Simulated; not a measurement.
# FePt3: energy against volume, part 2 of 2

Aim, for FePt3: follow the energy without spin against volume.

DFT PBEsol, scalar-relativistic, plane waves, PAW.

### 6 V/V0 = 0.96, start: no spin polarisation

Contents of input.yaml:

```yaml
crystal:
  lattice:
    - [3.8117773821, 0.0, 0.0]
    - [0.0, 3.8117773821, 0.0]
    - [0.0, 0.0, 3.8117773821]
  atoms:
    - { symbol: Fe, position: [0.0, 0.0, 0.0] }
    - { symbol: Pt, position: [0.0, 0.5, 0.5] }
    - { symbol: Pt, position: [0.5, 0.0, 0.5] }
    - { symbol: Pt, position: [0.5, 0.5, 0.0] }
basis:
  ecutwfc: 420
kpoints:
  mp_grid: { grid: [12, 12, 12] }
hamiltonian:
  xc: pbesol
scf:
  occupations: { method: gaussian, width: 0.1 }
  lower_state_search: "off"
output:
  forces: true
  stress: true
  eigenvalues: true
```

Run with:

```bash
$ dft run input.yaml --threads 1 --pin off --max-ram 2560MiB --backend cpu --events-out ev --progress --plain --runs-dir out
```

Standard output (excerpt; [...] marks lines left out):

```text
[...]
SCF converged after 6 iterations
Free energy (F): -41600.102172 eV
[...]
E sigma→0 (E₀):  -41600.081165 eV
Entropy (-TS):   -0.042014 eV (-10.503 meV/atom)
Fermi energy:    23.119878 eV
[...]
--- Forces (eV/Å), atoms counted from 1 ---
  atom   1  Fe     0.00000000    -0.00000000     0.00000000
  atom   2  Pt     0.00000000    -0.00000000     0.00000000
  atom   3  Pt     0.00000000    -0.00000000     0.00000000
  atom   4  Pt     0.00000000    -0.00000000     0.00000000
[...]
--- Stress (GPa, compression-positive) ---
        0.171450      -0.000000       0.000000
        0.000000       0.171450       0.000000
        0.000000       0.000000       0.171450
  P = ⅓ Tr σ = 0.1714 GPa (1.714 kbar)
--- Band table (eV; the first three rows and the last of 84) ---
[...]
```

It took 3.1 s on 1 thread of AMD EPYC 9R45 (Zen 5), shared host; peak memory 0.48 GiB.

This run gives -10400.0203 eV/atom at zero smearing, pressure 0.17 GPa and no gap on the mesh.

### 7 V/V0 = 1.04, start: no spin polarisation

Edit input.yaml of step 6 so:

```diff
@@ -2,5 +2,5 @@
   lattice:
-    - [3.8117773821, 0.0, 0.0]
-    - [0.0, 3.8117773821, 0.0]
-    - [0.0, 0.0, 3.8117773821]
+    - [3.9148479364, 0.0, 0.0]
+    - [0.0, 3.9148479364, 0.0]
+    - [0.0, 0.0, 3.9148479364]
   atoms:
```

Run with:

```bash
$ dft run input.yaml --threads 1 --pin off --max-ram 2560MiB --backend cpu --events-out ev --progress --plain --runs-dir out
```

Standard output (excerpt; [...] marks lines left out):

```text
Warning: RAYON_NUM_THREADS=1 ignored (pool sized by the plan → 1); use --threads N
[...]
[... 4 set-up lines as earlier in the session ...]
[...]
Crystal: 4 atoms, lattice volume = 59.999 Å³
Basis set: ecut = 420 eV, 1189 PW (Γ), exchange–correlation on 54×54×54 points (8 copies of the dense FFT grid, shifted against one another)
Bands: 42, of which v1, the nominal top of the filled ones, is band 35 counted from 1 (34 counted from 0)
[... 1 set-up line as earlier in the session ...]
Space group: Pm-3m (ITA 221), of the structure as read, at distance tolerance 3.9e-5 Å
k-points: 84 of 1728
[...]
SCF iter   1: F=—  HF=-41599.822304 eV  |F-HF|=—  |Δ(HF+E_count)|=         —  Δρ=9.44e-3  dr2=5.80e-2  ethr=1.77e-3  ⟨swp⟩=5.4  Hψ=11246  notcnv=0
[...]
SCF iter   7: F=-41599.812090 eV  HF=-41599.812090 eV  |F-HF|=9.33e-9  |Δ(HF+E_count)|=   8.47e-9  Δρ=5.06e-6  dr2=1.41e-8  ethr=1.43e-10  ⟨swp⟩=6.4  Hψ=12100  notcnv=0
[...]
SCF converged after 7 iterations
Free energy (F): -41599.812090 eV
[...]
E sigma→0 (E₀):  -41599.787532 eV
Entropy (-TS):   -0.049116 eV (-12.279 meV/atom)
Fermi energy:    20.797981 eV
[...]
--- Forces (eV/Å), atoms counted from 1 ---
  atom   1  Fe     0.00000000    -0.00000000     0.00000000
  atom   2  Pt     0.00000000    -0.00000000    -0.00000000
  atom   3  Pt     0.00000000    -0.00000000     0.00000000
  atom   4  Pt     0.00000000    -0.00000000    -0.00000000
[...]
--- Stress (GPa, compression-positive) ---
      -18.672954      -0.000000       0.000000
       -0.000000     -18.672954       0.000000
        0.000000       0.000000     -18.672954
  P = ⅓ Tr σ = -18.6730 GPa (-186.730 kbar)
--- Band table (eV; the first three rows and the last of 84) ---
[...]
```

Wall time 3.3 s (1 thread of AMD EPYC 9R45 (Zen 5), shared host); peak memory 0.49 GiB.

Result: -10399.9469 eV/atom at zero smearing, pressure -18.67 GPa and no gap on the mesh.

### 8 V/V0 = 1.1, start: no spin polarisation

Edit input.yaml of step 7 so:

```diff
@@ -2,5 +2,5 @@
   lattice:
-    - [3.9148479364, 0.0, 0.0]
-    - [0.0, 3.9148479364, 0.0]
-    - [0.0, 0.0, 3.9148479364]
+    - [3.9887303661, 0.0, 0.0]
+    - [0.0, 3.9887303661, 0.0]
+    - [0.0, 0.0, 3.9887303661]
   atoms:
@@ -23 +23,5 @@
   eigenvalues: true
+  write_density: true
+  write_potential: true
+  elf: true
+  volumetric_format: npy
```

Run with:

```bash
$ dft run input.yaml --threads 1 --pin off --max-ram 2560MiB --backend cpu --events-out ev --progress --plain --runs-dir out
```

Standard output (excerpt; [...] marks lines left out):

```text
Warning: RAYON_NUM_THREADS=1 ignored (pool sized by the plan → 1); use --threads N
[...]
[... 4 set-up lines as earlier in the session ...]
[...]
Crystal: 4 atoms, lattice volume = 63.461 Å³
Basis set: ecut = 420 eV, 1237 PW (Γ), exchange–correlation on 54×54×54 points (8 copies of the dense FFT grid, shifted against one another)
Bands: 42, of which v1, the nominal top of the filled ones, is band 35 counted from 1 (34 counted from 0)
[... 1 set-up line as earlier in the session ...]
Space group: Pm-3m (ITA 221), of the structure as read, at distance tolerance 4.0e-5 Å
k-points: 84 of 1728
[...]
SCF iter   1: F=—  HF=-41599.319490 eV  |F-HF|=—  |Δ(HF+E_count)|=         —  Δρ=9.90e-3  dr2=7.92e-2  ethr=1.77e-3  ⟨swp⟩=5.3  Hψ=11005  notcnv=0
[...]
SCF iter   7: F=-41599.307021 eV  HF=-41599.307021 eV  |F-HF|=1.52e-8  |Δ(HF+E_count)|=   1.67e-8  Δρ=6.24e-6  dr2=2.23e-8  ethr=1.43e-10  ⟨swp⟩=9.2  Hψ=20291  notcnv=0
[...]
SCF converged after 7 iterations
Free energy (F): -41599.307021 eV
[...]
E sigma→0 (E₀):  -41599.279900 eV
Entropy (-TS):   -0.054241 eV (-13.560 meV/atom)
Fermi energy:    19.281134 eV
[...]
--- Forces (eV/Å), atoms counted from 1 ---
  atom   1  Fe     0.00000000     0.00000000    -0.00000000
  atom   2  Pt     0.00000000     0.00000000    -0.00000000
  atom   3  Pt     0.00000000    -0.00000000    -0.00000000
  atom   4  Pt     0.00000000     0.00000000    -0.00000000
[...]
--- Stress (GPa, compression-positive) ---
      -27.474233       0.000000       0.000000
        0.000000     -27.474233       0.000000
        0.000000       0.000000     -27.474233
  P = ⅓ Tr σ = -27.4742 GPa (-274.742 kbar)
--- Band table (eV; the first three rows and the last of 84) ---
[...]
```

Wall time 5 s (1 thread of AMD EPYC 9R45 (Zen 5), shared host); peak memory 0.5 GiB.

Density in a lattice plane of the grid's cell (edges 3.99 and 3.99 Å, at 0.000 of the third edge), which holds Fe and Pt.

Values in e/Å³, 12 rows by 12 columns:
```
17.68  9.10  1.80  0.32  0.18  0.15  0.15  0.15  0.18  0.32  1.80  9.10
 3.25  1.80  0.53  0.26  0.23  0.25  0.27  0.25  0.23  0.26  0.53  1.80
 0.37  0.32  0.26  0.28  0.41  0.65  0.82  0.65  0.41  0.28  0.26  0.32
 0.17  0.18  0.23  0.41  1.18  3.00  4.29  3.00  1.18  0.41  0.23  0.18
 0.13  0.15  0.25  0.65  3.00  7.27  9.62  7.27  3.00  0.65  0.25  0.15
 0.12  0.15  0.27  0.82  4.29  9.62 11.96  9.62  4.29  0.82  0.27  0.15
 0.13  0.15  0.25  0.65  3.00  7.27  9.62  7.27  3.00  0.65  0.25  0.15
 0.17  0.18  0.23  0.41  1.18  3.00  4.29  3.00  1.18  0.41  0.23  0.18
 0.37  0.32  0.26  0.28  0.41  0.65  0.82  0.65  0.41  0.28  0.26  0.32
 3.25  1.80  0.53  0.26  0.23  0.25  0.27  0.25  0.23  0.26  0.53  1.80
17.68  9.10  1.80  0.32  0.18  0.15  0.15  0.15  0.18  0.32  1.80  9.10
35.59 17.68  3.25  0.37  0.17  0.13  0.12  0.13  0.17  0.37  3.25 17.68
```
Columns run along the first of these edges and rows up along the second, over one cell in 12 and 12 even steps from the bottom left corner. Atoms in the plane (fractional): Fe at (0.00, 0.00), Pt at (0.50, 0.50).

ELF in the same plane.

Values, 12 rows by 12 columns:
```
0.74 0.58 0.30 0.13 0.18 0.18 0.17 0.18 0.18 0.13 0.30 0.58
0.41 0.30 0.16 0.20 0.25 0.24 0.24 0.24 0.25 0.20 0.16 0.30
0.14 0.13 0.20 0.31 0.30 0.32 0.36 0.32 0.30 0.31 0.20 0.13
0.15 0.18 0.25 0.30 0.39 0.53 0.60 0.53 0.39 0.30 0.25 0.18
0.15 0.18 0.24 0.32 0.53 0.66 0.68 0.66 0.53 0.32 0.24 0.18
0.14 0.17 0.24 0.36 0.60 0.68 0.66 0.68 0.60 0.36 0.24 0.17
0.15 0.18 0.24 0.32 0.53 0.66 0.68 0.66 0.53 0.32 0.24 0.18
0.15 0.18 0.25 0.30 0.39 0.53 0.60 0.53 0.39 0.30 0.25 0.18
0.14 0.13 0.20 0.31 0.30 0.32 0.36 0.32 0.30 0.31 0.20 0.13
0.41 0.30 0.16 0.20 0.25 0.24 0.24 0.24 0.25 0.20 0.16 0.30
0.74 0.58 0.30 0.13 0.18 0.18 0.17 0.18 0.18 0.13 0.30 0.58
0.89 0.74 0.41 0.14 0.15 0.15 0.14 0.15 0.15 0.14 0.41 0.74
```
Columns run along the first of these edges and rows up along the second, over one cell in 12 and 12 even steps from the bottom left corner. Atoms in the plane (fractional): Fe at (0.00, 0.00), Pt at (0.50, 0.50).

Both are smooth fields of the valence electrons: close to the nuclei they are not physical.

This run gives -10399.8200 eV/atom at zero smearing, pressure -27.47 GPa and no gap on the mesh.

### 9 V/V0 = 1.18, start: no spin polarisation

Edit input.yaml of step 8 so:

```diff
@@ -2,5 +2,5 @@
   lattice:
-    - [3.9887303661, 0.0, 0.0]
-    - [0.0, 3.9887303661, 0.0]
-    - [0.0, 0.0, 3.9887303661]
+    - [4.0831730555, 0.0, 0.0]
+    - [0.0, 4.0831730555, 0.0]
+    - [0.0, 0.0, 4.0831730555]
   atoms:
@@ -23,5 +23 @@
   eigenvalues: true
-  write_density: true
-  write_potential: true
-  elf: true
-  volumetric_format: npy
```

Run with:

```bash
$ dft run input.yaml --threads 1 --pin off --max-ram 2560MiB --backend cpu --events-out ev --progress --plain --runs-dir out
```

Standard output (excerpt; [...] marks lines left out):

```text
[...]
SCF converged after 7 iterations
Free energy (F): -41598.402822 eV
[...]
E sigma→0 (E₀):  -41598.372231 eV
Entropy (-TS):   -0.061182 eV (-15.295 meV/atom)
Fermi energy:    17.504759 eV
[...]
--- Forces (eV/Å), atoms counted from 1 ---
  atom   1  Fe    -0.00000000     0.00000000     0.00000000
  atom   2  Pt     0.00000000    -0.00000000    -0.00000000
  atom   3  Pt     0.00000000    -0.00000000    -0.00000000
  atom   4  Pt     0.00000000     0.00000000     0.00000000
[...]
--- Stress (GPa, compression-positive) ---
      -34.573541      -0.000000       0.000000
        0.000000     -34.573541       0.000000
        0.000000      -0.000000     -34.573541
  P = ⅓ Tr σ = -34.5735 GPa (-345.735 kbar)
--- Band table (eV; the first three rows and the last of 84) ---
[...]
```

Run time: 3.9 s. Hardware: 1 thread of AMD EPYC 9R45 (Zen 5), shared host; peak memory 0.51 GiB.

Result: -10399.5931 eV/atom at zero smearing, pressure -34.57 GPa and no gap on the mesh.

### 10 What the volume changes

The cell is scaled evenly at fixed fractional positions; V0 is the volume of the base cell. Start: no spin polarisation.

```tsv
V/V0	energy above the lowest (meV/atom)	pressure (GPa)
0.80	505	84.3
0.86	171	42.5
0.92	23.9	13.9
0.96	0.00	0.2
1.00	19.8	-10.5
1.04	73.4	-18.7
1.10	200	-27.5
1.18	427	-34.6
```

### 11 Results

The summary covers parts 1 to 2.

```
                                  quantity        value
lowest point, start “no spin polarisation”  V/V0 = 0.96
```

In words: For the start “no spin polarisation” the lowest point lies at V/V0 = 0.96. The pressure passes through zero near V/V0 = 0.961, about 13.86 Å³/atom. The base cell is magnetic, so this curve without spin is not the ground state's. The runs treat Pt without spin-orbit coupling. 
